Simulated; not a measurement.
**RuW under changes of volume**

One of the cells (15.087 Å³/atom); the others are scaled copies at fixed shape and fractional positions:

```xyz
2
Lattice="2.7851 0.0000 0.0000 -1.3926 2.4120 0.0000 0.0000 0.0000 4.4918" Properties=species:S:1:pos:R:3 pbc="T T T"
W     1.3926    0.8040    0.0000
Ru    0.0000    0.0000    2.2459
```

The cell comes from a database or a generator and needn't be the stable form of this composition.

- Program: an electronic-structure code
- Functional: PBE0
- Potentials or basis: built-in PAW
- Cutoff: 420 eV (not typed: the program's choice for these potentials)
- k mesh: 6 × 6 × 4
- Occupations: fermi-dirac, width 0.05 eV
- Spin: no spin polarisation

```tsv
volume (Å³/atom)	energy over the lowest point (meV/atom)	pressure (GPa)
13.904	40.27	19.3
14.496	0.00	3.1
14.791	0.55	-3.7
15.087	13.10	-9.8
15.383	36.40	-15.3
15.679	?	?
```

Question: What does the run at 15.679 Å³/atom give?

Answer: Energy over the lowest point 69.31 meV/atom; pressure -20.3 GPa.

Worked out: A Birch-Murnaghan fit of order 3 (a polynomial in V^(-2/3)) to the other rows has its minimum at 14.63 Å³/atom with B0 = V·E''(V) = 339 GPa and B' = 4.2 at fixed shape and positions, which overstates the stiffness. It gives 69.42 meV/atom at 15.679 Å³/atom, against the run's 69.31, and -dE/dV = -20.3 GPa, against -20.3.

Energies are extrapolated to zero smearing.

Caveats: all runs use coarse meshes; the PAW data sets come from PBE, with cores solved anew for the run's functional, which leaves a small shift of forces and pressure; the thresholds are loose for stress.

Time and hardware: 6 timed runs behind this (PBE0 single point; inputs of 2 atoms) needed 68 s to 1.7 min of wall time each (median 85 s), on 2 threads of Intel Xeon at 2.5 GHz (Skylake/Cascade Lake). Launch command: `dft run input.yaml --threads 2 --pin off --max-ram 5632MiB --backend cpu --events-out ev --progress --plain --runs-dir out`. The hosts were shared, so the times are rough. The program was a development build.
